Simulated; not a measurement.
# The selenium atom (triplet): density functionals in def2-SVP

Aim: run the selenium atom (triplet) with a set of functionals in one basis and compare levels, spin and time.

Method: def2-SVP, all electrons in the functionals, frozen cores in the correlation of double hybrids and RPA; program: unnamed code, Gaussian basis.

The runs, in order: SPW92, PBE, BLYP, revPBE, r2SCAN, B97M-V, PBE0, B3LYP, r2SCANh, r2SCAN0, BHLYP, CAM-B3LYP, wB97X-V, wB97M-V, HSE06, B2PLYP, PBE-QIDH, RPA-PBE.

**1. The atom**

A free atom, in its lowest state of this spin that the program finds. No spin-orbit coupling is included. The filled d shell of Se may be among the frozen orbitals whatever the setting's name suggests; the logs give the count.

1 atom, charge 0, spin multiplicity 3.

No dispersion term is added; B97M-V, wB97X-V, wB97M-V hold VV10 nonlocal correlation. B3LYP takes the VWN-RPA correlation. HSE06 is the plane-wave form.

**2. SPW92 (unrestricted)**

File in.yaml:

```yaml
crystal:
  periodic: [false, false, false]
  atoms:
    - {symbol: Se, position_ang: [0.000000, 0.000000, 0.000000]}
basis:
  gaussian: {orbitals: def2-SVP}
magnetization: {spin_polarized: true, initial_magnetization: 2}
hamiltonian: {xc: {name: SPW92}}
```

The run is started by

```sh
dft run in.yaml --threads 1 --pin off --events-out ev --progress --plain --max-ram 2393MiB
```

What it wrote:

```text
Functional definition: SPW92
  name "SPW92"
  cite "Dirac, Proc. Camb. Phil. Soc. 26, 376 (1930) doi:10.1017/S0305004100016108"
  cite "Slater, Phys. Rev. 81, 385 (1951) doi:10.1103/PhysRev.81.385"
  cite "Perdew & Wang, Phys. Rev. B 45, 13244 (1992) doi:10.1103/PhysRevB.45.13244"
  exchange = slater_x
  correlation = pw_c
296 factors; their error is unknown
mean field evaluation 1: about -65246.0527 eV, gradient 7.0e0 eV
mean field evaluation 2: about -65246.0365 eV, gradient 5.9e0 eV
mean field evaluation 4: about -65246.1301 eV, gradient 2.2e0 eV
mean field evaluation 8: about -65246.1212 eV, gradient 2.5e0 eV
mean field evaluation 16: about -65246.0527 eV, gradient 7.0e0 eV
mean field evaluation 32: about -65246.0700 eV, gradient 2.3e-5 eV
mean field -65246.07003741 eV, -2397.7488485000 hartree, gradient 4.0e-5 eV, S^2 2.000800; 3 other end points of the search recorded, 0 dependent functions left out
reference -65246.07005261 eV, -2397.7488490586 hartree; 18, 16 occupied and 14, 16 virtual orbitals, 296 factors
Total energy: -65246.07005261 eV, -2397.7488490586 hartree
```

It took 0.45 s on 1 thread of Intel Xeon Platinum 8375C at 2.90GHz, shared host.

From the report: ⟨S²⟩ of the determinant 2.001 (pure triplet: 2.00).

**3. PBE (unrestricted)**

Changes to in.yaml since step 2:

```diff
@@ -7,2 +7,3 @@
 magnetization: {spin_polarized: true, initial_magnetization: 2}
-hamiltonian: {xc: {name: SPW92}}
+hamiltonian: {xc: {name: PBE}}
+output: {orbitals: {seedname: orbitals}}
```

Same command.

What it wrote:

```text
Functional definition: PBE
  name "PBE"
  cite "Perdew, Burke & Ernzerhof, Phys. Rev. Lett. 77, 3865 (1996) doi:10.1103/PhysRevLett.77.3865"
  parent pbe
  parameter kappa = 0.804
  parameter beta = 0.06672455060314922
  exchange = pbe_x(kappa = kappa, mu = beta*pi^2/3)
  correlation = pbe_c(beta = beta)
296 factors; their error is unknown
mean field evaluation 1: about -65329.9242 eV, gradient 5.6e0 eV
mean field evaluation 2: about -65329.9978 eV, gradient 3.2e0 eV
mean field evaluation 4: about -65330.0122 eV, gradient 1.3e-1 eV
mean field evaluation 8: about -65329.9172 eV, gradient 2.5e-3 eV
mean field evaluation 16: about -65329.9172 eV, gradient 3.9e-5 eV
mean field -65329.91722017 eV, -2400.8301756329 hartree, gradient 1.6e-5 eV, S^2 2.001568; 1 other end points of the search recorded, 0 dependent functions left out
reference -65329.91723760 eV, -2400.8301762735 hartree; 18, 16 occupied and 14, 16 virtual orbitals, 296 factors
Total energy: -65329.91723760 eV, -2400.8301762735 hartree
```

Wall time 0.42 s (1 thread of Intel Xeon Platinum 8375C at 2.90GHz, shared host).

From the report: ⟨S²⟩ of the determinant 2.002 (pure triplet: 2.00).

**4. BLYP (unrestricted)**

Changes to in.yaml since step 3:

```diff
@@ -7,3 +7,2 @@
 magnetization: {spin_polarized: true, initial_magnetization: 2}
-hamiltonian: {xc: {name: PBE}}
-output: {orbitals: {seedname: orbitals}}
+hamiltonian: {xc: {name: BLYP}}
```

The command is unchanged.

What it wrote:

```text
Functional definition: BLYP
  name "BLYP"
  cite "Becke, Phys. Rev. A 38, 3098 (1988) doi:10.1103/PhysRevA.38.3098"
  cite "Lee, Yang & Parr, Phys. Rev. B 37, 785 (1988) doi:10.1103/PhysRevB.37.785"
  parameter beta = 0.0042
  parameter a = 0.04918
  parameter b = 0.132
  parameter c = 0.2533
  parameter d = 0.349
  exchange = b88_x(beta = beta)
  correlation = lyp_c(a = a, b = b, c = c, d = d)
296 factors; their error is unknown
mean field evaluation 1: about -65340.8516 eV, gradient 6.3e0 eV
mean field evaluation 2: about -65340.8331 eV, gradient 5.3e0 eV
mean field evaluation 4: about -65340.8754 eV, gradient 3.3e0 eV
mean field evaluation 8: about -65340.9319 eV, gradient 1.7e0 eV
mean field evaluation 16: about -65340.8586 eV, gradient 9.5e-2 eV
mean field evaluation 32: about -65340.7627 eV, gradient 3.7e0 eV
mean field -65340.85862835 eV, -2401.2322649672 hartree, gradient 1.4e-5 eV, S^2 2.001140; 5 other end points of the search recorded, 0 dependent functions left out
reference -65340.85880482 eV, -2401.2322714524 hartree; 18, 16 occupied and 14, 16 virtual orbitals, 296 factors
Total energy: -65340.85880482 eV, -2401.2322714524 hartree
```

Wall time 0.93 s (1 thread of Intel Xeon Platinum 8375C at 2.90GHz, shared host).

From the report: ⟨S²⟩ of the determinant 2.001 (pure triplet: 2.00).

**5. revPBE (unrestricted)**

Changes to in.yaml since step 4:

```diff
@@ -7,2 +7,2 @@
 magnetization: {spin_polarized: true, initial_magnetization: 2}
-hamiltonian: {xc: {name: BLYP}}
+hamiltonian: {xc: {name: revPBE}}
```

Same command.

What it wrote:

```text
Functional definition: revPBE
  name "revPBE"
  cite "Zhang & Yang, Phys. Rev. Lett. 80, 890 (1998) doi:10.1103/PhysRevLett.80.890"
  cite "Perdew, Burke & Ernzerhof, Phys. Rev. Lett. 77, 3865 (1996) doi:10.1103/PhysRevLett.77.3865"
  parameter kappa = 1.245
  parameter beta = 0.06672455060314922
  exchange = pbe_x(kappa = kappa, mu = beta*pi^2/3)
  correlation = pbe_c(beta = beta)
296 factors; their error is unknown
mean field evaluation 1: about -65334.4777 eV, gradient 5.2e0 eV
mean field evaluation 2: about -65334.5475 eV, gradient 2.8e0 eV
mean field evaluation 4: about -65334.5591 eV, gradient 1.3e-1 eV
mean field evaluation 8: about -65334.4642 eV, gradient 2.5e-3 eV
mean field evaluation 16: about -65334.4642 eV, gradient 3.9e-5 eV
mean field -65334.46415424 eV, -2400.9972723779 hartree, gradient 1.8e-5 eV, S^2 2.001860; 2 other end points of the search recorded, 0 dependent functions left out
reference -65334.46417589 eV, -2400.9972731737 hartree; 18, 16 occupied and 14, 16 virtual orbitals, 296 factors
Total energy: -65334.46417589 eV, -2400.9972731737 hartree
```

It took 0.54 s on 1 thread of Intel Xeon Platinum 8375C at 2.90GHz, shared host.

From the report: ⟨S²⟩ of the determinant 2.002 (pure triplet: 2.00).

**6. r2SCAN (unrestricted)**

Changes to in.yaml since step 5:

```diff
@@ -7,2 +7,2 @@
 magnetization: {spin_polarized: true, initial_magnetization: 2}
-hamiltonian: {xc: {name: revPBE}}
+hamiltonian: {xc: {name: r2SCAN}}
```

Launched as before.

What it wrote:

```text
Functional definition: r2SCAN
  name "r2SCAN"
  cite "Furness, Kaplan, Ning, Perdew & Sun, J. Phys. Chem. Lett. 11, 8208 (2020) doi:10.1021/acs.jpclett.0c02405"
  cite "Furness, Kaplan, Ning, Perdew & Sun, J. Phys. Chem. Lett. 11, 9248 (2020) doi:10.1021/acs.jpclett.0c03077"
  parent r2scan
  parameter k0 = 0.174
  parameter k1 = 0.065
  parameter a1 = 4.9479
  exchange = r2scan_x(k0 = k0, k1 = k1, a1 = a1)
  correlation = r2scan_c
296 factors; their error is unknown
mean field evaluation 1: about -65339.6732 eV, gradient 4.1e0 eV
mean field evaluation 2: about -65339.7454 eV, gradient 1.7e0 eV
mean field evaluation 4: about -65339.7508 eV, gradient 1.3e-1 eV
mean field evaluation 8: about -65339.6555 eV, gradient 4.8e-5 eV
mean field evaluation 16: about -65339.6555 eV, gradient 2.4e-5 eV
mean field -65339.65553029 eV, -2401.1880519291 hartree, gradient 5.0e-5 eV, S^2 2.003282; 1 other end points of the search recorded, 0 dependent functions left out
reference -65339.65553552 eV, -2401.1880521210 hartree; 18, 16 occupied and 14, 16 virtual orbitals, 296 factors
Total energy: -65339.65553552 eV, -2401.1880521210 hartree
```

It took 1.1 s on 1 thread of Intel Xeon Platinum 8375C at 2.90GHz, shared host.

From the report: ⟨S²⟩ of the determinant 2.003 (pure triplet: 2.00).

**7. B97M-V (unrestricted)**

Changes to in.yaml since step 6:

```diff
@@ -7,2 +7,2 @@
 magnetization: {spin_polarized: true, initial_magnetization: 2}
-hamiltonian: {xc: {name: r2SCAN}}
+hamiltonian: {xc: {name: B97M-V}}
```

Same command.

What it wrote (excerpt; [...] marks lines left out):

```text
Functional definition: B97M-V
  name "B97M-V"
  cite "Mardirossian & Head-Gordon, J. Chem. Phys. 142, 074111 (2015) doi:10.1063/1.4907719"
  cite "Becke, J. Chem. Phys. 107, 8554 (1997) doi:10.1063/1.475007"
  cite "Vydrov & Van Voorhis, J. Chem. Phys. 133, 244103 (2010) doi:10.1063/1.3521275"
  # Of w^i u^j: cxij and so on, Table III.
[...]
  gx(w, u) = cx00 + cx01*u + cx02*u^2 + (cx10 + cx11*u)*w
  gss(w, u) = css00 + css02*u^2 + css10*w + (css32*w^3 + css42*w^4)*u^2
  gos(w, u) = cos00 + cos01*u + cos03*u^3 + cos10*w + cos32*w^3*u^2
[...]
      + integral(e_c_pw_mod_opposite_spin*gos(b97_w_opposite, b97_u_opposite)) + vv10(b, c)
296 factors; their error is unknown
[...]
mean field -65328.00618621 eV, -2400.7599464302 hartree, gradient 3.5e-5 eV, S^2 2.003268; 2 other end points of the search recorded, 0 dependent functions left out
reference -65328.00621229 eV, -2400.7599473887 hartree; 18, 16 occupied and 14, 16 virtual orbitals, 296 factors
Total energy: -65328.00621229 eV, -2400.7599473887 hartree
```

Run time: 2.4 s. Hardware: 1 thread of Intel Xeon Platinum 8375C at 2.90GHz, shared host.

From the report: ⟨S²⟩ of the determinant 2.003 (pure triplet: 2.00).

**8. PBE0 (unrestricted)**

Changes to in.yaml since step 7:

```diff
@@ -7,2 +7,3 @@
 magnetization: {spin_polarized: true, initial_magnetization: 2}
-hamiltonian: {xc: {name: B97M-V}}
+hamiltonian: {xc: {name: PBE0}}
+output: {orbitals: {seedname: orbitals}}
```

The command is unchanged.

What it wrote:

```text
Functional definition: PBE0
  name "PBE0"
  cite "Adamo & Barone, J. Chem. Phys. 110, 6158 (1999) doi:10.1063/1.478522"
  cite "Perdew, Burke & Ernzerhof, Phys. Rev. Lett. 77, 3865 (1996) doi:10.1103/PhysRevLett.77.3865"
  parent pbe
  parameter a = 0.25
  parameter kappa = 0.804
  parameter beta = 0.06672455060314922
  exchange = (1 - a)*pbe_x(kappa = kappa, mu = beta*pi^2/3) + a*exact_x
  correlation = pbe_c(beta = beta)
221 factors; integrals over basis functions are off by at most 1.3e-3 eV
mean field evaluation 1: about -65332.0611 eV, gradient 3.4e0 eV
mean field evaluation 2: about -65332.1127 eV, gradient 1.3e0 eV
mean field evaluation 4: about -65332.1159 eV, gradient 8.2e-2 eV
mean field evaluation 8: about -65332.1161 eV, gradient 5.6e-4 eV
mean field -65332.11613404 eV, -2400.9109842273 hartree, gradient 3.0e-5 eV, S^2 2.002387; 0 other end points of the search recorded, 0 dependent functions left out
reference -65332.11614706 eV, -2400.9109847056 hartree; 18, 16 occupied and 14, 16 virtual orbitals, 221 factors
Total energy: -65332.11614706 eV, -2400.9109847056 hartree
```

Wall time 0.36 s (1 thread of Intel Xeon Platinum 8375C at 2.90GHz, shared host).

From the report: ⟨S²⟩ of the determinant 2.002 (pure triplet: 2.00).

**9. B3LYP (unrestricted)**

Changes to in.yaml since step 8:

```diff
@@ -7,3 +7,2 @@
 magnetization: {spin_polarized: true, initial_magnetization: 2}
-hamiltonian: {xc: {name: PBE0}}
-output: {orbitals: {seedname: orbitals}}
+hamiltonian: {xc: {name: B3LYP}}
```

Same command.

What it wrote (excerpt; [...] marks lines left out):

```text
Functional definition: B3LYP
  name "B3LYP"
  cite "Stephens, Devlin, Chabalowski & Frisch, J. Phys. Chem. 98, 11623 (1994) doi:10.1021/j100096a001"
  cite "Becke, Phys. Rev. A 38, 3098 (1988) doi:10.1103/PhysRevA.38.3098"
  cite "Lee, Yang & Parr, Phys. Rev. B 37, 785 (1988) doi:10.1103/PhysRevB.37.785"
  cite "Vosko, Wilk & Nusair, Can. J. Phys. 58, 1200 (1980) doi:10.1139/p80-159"
[...]
221 factors; integrals over basis functions are off by at most 1.3e-3 eV
[...]
mean field -65340.80087171 eV, -2401.2301424497 hartree, gradient 1.5e-5 eV, S^2 2.001648; 1 other end points of the search recorded, 0 dependent functions left out
reference -65340.80100220 eV, -2401.2301472451 hartree; 18, 16 occupied and 14, 16 virtual orbitals, 221 factors
Total energy: -65340.80100220 eV, -2401.2301472451 hartree
```

Run time: 0.57 s. Hardware: 1 thread of Intel Xeon Platinum 8375C at 2.90GHz, shared host.

From the report: ⟨S²⟩ of the determinant 2.002 (pure triplet: 2.00).

**10. r2SCANh (unrestricted)**

Changes to in.yaml since step 9:

```diff
@@ -7,2 +7,2 @@
 magnetization: {spin_polarized: true, initial_magnetization: 2}
-hamiltonian: {xc: {name: B3LYP}}
+hamiltonian: {xc: {name: r2SCANh}}
```

The command is unchanged.

What it wrote (excerpt; [...] marks lines left out):

```text
Functional definition: r2SCANh
  name "r2SCANh"
  cite "Bursch, Neugebauer, Ehlert & Grimme, J. Chem. Phys. 156, 134105 (2022) doi:10.1063/5.0086040"
  cite "Furness, Kaplan, Ning, Perdew & Sun, J. Phys. Chem. Lett. 11, 8208 (2020) doi:10.1021/acs.jpclett.0c02405"
  cite "Furness, Kaplan, Ning, Perdew & Sun, J. Phys. Chem. Lett. 11, 9248 (2020) doi:10.1021/acs.jpclett.0c03077"
  parent r2scan
[...]
221 factors; integrals over basis functions are off by at most 1.3e-3 eV
[...]
mean field -65339.60146294 eV, -2401.1860649906 hartree, gradient 6.7e-5 eV, S^2 2.003470; 1 other end points of the search recorded, 0 dependent functions left out
reference -65339.60146772 eV, -2401.1860651662 hartree; 18, 16 occupied and 14, 16 virtual orbitals, 221 factors
Total energy: -65339.60146772 eV, -2401.1860651662 hartree
```

Run time: 1.3 s. Hardware: 1 thread of Intel Xeon Platinum 8375C at 2.90GHz, shared host.

From the report: ⟨S²⟩ of the determinant 2.003 (pure triplet: 2.00).

**11. r2SCAN0 (unrestricted)**

Changes to in.yaml since step 10:

```diff
@@ -7,2 +7,2 @@
 magnetization: {spin_polarized: true, initial_magnetization: 2}
-hamiltonian: {xc: {name: r2SCANh}}
+hamiltonian: {xc: {name: r2SCAN0}}
```

Launched as before.

What it wrote (excerpt; [...] marks lines left out):

```text
Functional definition: r2SCAN0
  name "r2SCAN0"
  cite "Bursch, Neugebauer, Ehlert & Grimme, J. Chem. Phys. 156, 134105 (2022) doi:10.1063/5.0086040"
  cite "Furness, Kaplan, Ning, Perdew & Sun, J. Phys. Chem. Lett. 11, 8208 (2020) doi:10.1021/acs.jpclett.0c02405"
  cite "Furness, Kaplan, Ning, Perdew & Sun, J. Phys. Chem. Lett. 11, 9248 (2020) doi:10.1021/acs.jpclett.0c03077"
  parent r2scan
[...]
221 factors; integrals over basis functions are off by at most 1.3e-3 eV
[...]
mean field -65339.52670224 eV, -2401.1833175853 hartree, gradient 3.8e-6 eV, S^2 2.003758; 0 other end points of the search recorded, 0 dependent functions left out
reference -65339.52670634 eV, -2401.1833177363 hartree; 18, 16 occupied and 14, 16 virtual orbitals, 221 factors
Total energy: -65339.52670634 eV, -2401.1833177363 hartree
```

Run time: 0.84 s. Hardware: 1 thread of Intel Xeon Platinum 8375C at 2.90GHz, shared host.

From the report: ⟨S²⟩ of the determinant 2.004 (pure triplet: 2.00).

**12. BHLYP (unrestricted)**

Changes to in.yaml since step 11:

```diff
@@ -7,2 +7,2 @@
 magnetization: {spin_polarized: true, initial_magnetization: 2}
-hamiltonian: {xc: {name: r2SCAN0}}
+hamiltonian: {xc: {name: BHLYP}}
```

The command is unchanged.

What it wrote:

```text
Functional definition: BHLYP
  name "BHLYP"
  cite "Becke, J. Chem. Phys. 98, 1372 (1993) doi:10.1063/1.464304"
  cite "Becke, Phys. Rev. A 38, 3098 (1988) doi:10.1103/PhysRevA.38.3098"
  cite "Lee, Yang & Parr, Phys. Rev. B 37, 785 (1988) doi:10.1103/PhysRevB.37.785"
  parameter a = 0.5
  exchange = (1 - a)*b88_x + a*exact_x
  correlation = lyp_c
221 factors; integrals over basis functions are off by at most 1.3e-3 eV
mean field evaluation 1: about -65339.6564 eV, gradient 2.8e0 eV
mean field evaluation 2: about -65339.7055 eV, gradient 7.9e-1 eV
mean field evaluation 4: about -65339.7091 eV, gradient 5.0e-2 eV
mean field evaluation 8: about -65339.7097 eV, gradient 7.7e-4 eV
mean field -65339.70972007 eV, -2401.1900433666 hartree, gradient 5.0e-6 eV, S^2 2.002640; 0 other end points of the search recorded, 0 dependent functions left out
reference -65339.70980843 eV, -2401.1900466138 hartree; 18, 16 occupied and 14, 16 virtual orbitals, 221 factors
Total energy: -65339.70980843 eV, -2401.1900466138 hartree
```

Run time: 0.39 s. Hardware: 1 thread of Intel Xeon Platinum 8375C at 2.90GHz, shared host.

From the report: ⟨S²⟩ of the determinant 2.003 (pure triplet: 2.00).

**13. CAM-B3LYP (unrestricted)**

Changes to in.yaml since step 12:

```diff
@@ -7,2 +7,2 @@
 magnetization: {spin_polarized: true, initial_magnetization: 2}
-hamiltonian: {xc: {name: BHLYP}}
+hamiltonian: {xc: {name: CAM-B3LYP}}
```

Same command.

What it wrote (excerpt; [...] marks lines left out):

```text
Functional definition: CAM-B3LYP
  name "CAM-B3LYP"
  cite "Yanai, Tew & Handy, Chem. Phys. Lett. 393, 51 (2004) doi:10.1016/j.cplett.2004.06.011"
  cite "Iikura, Tsuneda, Yanai & Hirao, J. Chem. Phys. 115, 3540 (2001) doi:10.1063/1.1383587"
  cite "Becke, Phys. Rev. A 38, 3098 (1988) doi:10.1103/PhysRevA.38.3098"
  cite "Lee, Yang & Parr, Phys. Rev. B 37, 785 (1988) doi:10.1103/PhysRevB.37.785"
  cite "Vosko, Wilk & Nusair, Can. J. Phys. 58, 1200 (1980) doi:10.1139/p80-159"
[...]
  # Exact exchange under (alpha + beta erf(omega r))/r, Becke's under what is left of 1/r.
[...]
221 factors; integrals over basis functions are off by at most 1.3e-3 eV
54 factors; integrals over basis functions are off by at most 3.4e-5 eV
[...]
mean field -65343.23944341 eV, -2401.3197583069 hartree, gradient 5.8e-5 eV, S^2 2.001862; 0 other end points of the search recorded, 0 dependent functions left out
reference -65343.23950669 eV, -2401.3197606323 hartree; 18, 16 occupied and 14, 16 virtual orbitals, 221 factors
Total energy: -65343.23950669 eV, -2401.3197606323 hartree
```

Wall time 0.45 s (1 thread of Intel Xeon Platinum 8375C at 2.90GHz, shared host).

From the report: ⟨S²⟩ of the determinant 2.002 (pure triplet: 2.00).

**14. wB97X-V (unrestricted)**

Changes to in.yaml since step 13:

```diff
@@ -7,2 +7,2 @@
 magnetization: {spin_polarized: true, initial_magnetization: 2}
-hamiltonian: {xc: {name: CAM-B3LYP}}
+hamiltonian: {xc: {name: wB97X-V}}
```

Same command.

What it wrote (excerpt; [...] marks lines left out):

```text
Functional definition: wB97X-V
  name "wB97X-V"
  cite "Mardirossian & Head-Gordon, Phys. Chem. Chem. Phys. 16, 9904 (2014) doi:10.1039/C3CP54374A"
  cite "Becke, J. Chem. Phys. 107, 8554 (1997) doi:10.1063/1.475007"
  cite "Vydrov & Van Voorhis, J. Chem. Phys. 133, 244103 (2010) doi:10.1063/1.3521275"
[...]
      + integral(e_c_pw_opposite_spin*poly(b97_u_opposite, cos0, cos1)) + vv10(b, c)
221 factors; integrals over basis functions are off by at most 1.3e-3 eV
51 factors; integrals over basis functions are off by at most 1.3e-5 eV
[...]
mean field -65333.74360232 eV, -2400.9707925833 hartree, gradient 1.2e-5 eV, S^2 2.001932; 0 other end points of the search recorded, 0 dependent functions left out
reference -65333.74360207 eV, -2400.9707925740 hartree; 18, 16 occupied and 14, 16 virtual orbitals, 221 factors
Total energy: -65333.74360207 eV, -2400.9707925740 hartree
```

Wall time 1.2 s (1 thread of Intel Xeon Platinum 8375C at 2.90GHz, shared host).

From the report: ⟨S²⟩ of the determinant 2.002 (pure triplet: 2.00).

**15. wB97M-V (unrestricted)**

Changes to in.yaml since step 14:

```diff
@@ -7,2 +7,3 @@
 magnetization: {spin_polarized: true, initial_magnetization: 2}
-hamiltonian: {xc: {name: wB97X-V}}
+hamiltonian: {xc: {name: wB97M-V}}
+output: {orbitals: {seedname: orbitals}}
```

The command is unchanged.

What it wrote (excerpt; [...] marks lines left out):

```text
Functional definition: wB97M-V
  name "wB97M-V"
  cite "Mardirossian & Head-Gordon, J. Chem. Phys. 144, 214110 (2016) doi:10.1063/1.4952647"
  cite "Becke, J. Chem. Phys. 107, 8554 (1997) doi:10.1063/1.475007"
  cite "Vydrov & Van Voorhis, J. Chem. Phys. 133, 244103 (2010) doi:10.1063/1.3521275"
  # Of w^i u^j: cxij and so on, Table III.
[...]
  gx(w, u) = 1 - cx + cx01*u + cx10*w
  gss(w, u) = css00 + css04*u^4 + css10*w + css20*w^2 + css43*w^4*u^3
  gos(w, u) = cos00 + cos10*w + (cos20 + cos21*u)*w^2 + (cos60 + cos61*u)*w^6
[...]
      + integral(e_c_pw_mod_opposite_spin*gos(b97_w_opposite, b97_u_opposite)) + vv10(b, c)
221 factors; integrals over basis functions are off by at most 1.3e-3 eV
51 factors; integrals over basis functions are off by at most 1.3e-5 eV
[...]
mean field -65336.29783803 eV, -2401.0646590144 hartree, gradient 8.7e-6 eV, S^2 2.001827; 0 other end points of the search recorded, 0 dependent functions left out
reference -65336.29785781 eV, -2401.0646597410 hartree; 18, 16 occupied and 14, 16 virtual orbitals, 221 factors
Total energy: -65336.29785781 eV, -2401.0646597410 hartree
```

Run time: 1.4 s. Hardware: 1 thread of Intel Xeon Platinum 8375C at 2.90GHz, shared host.

From the report: ⟨S²⟩ of the determinant 2.002 (pure triplet: 2.00).

(Continued in part 2 of 2.)
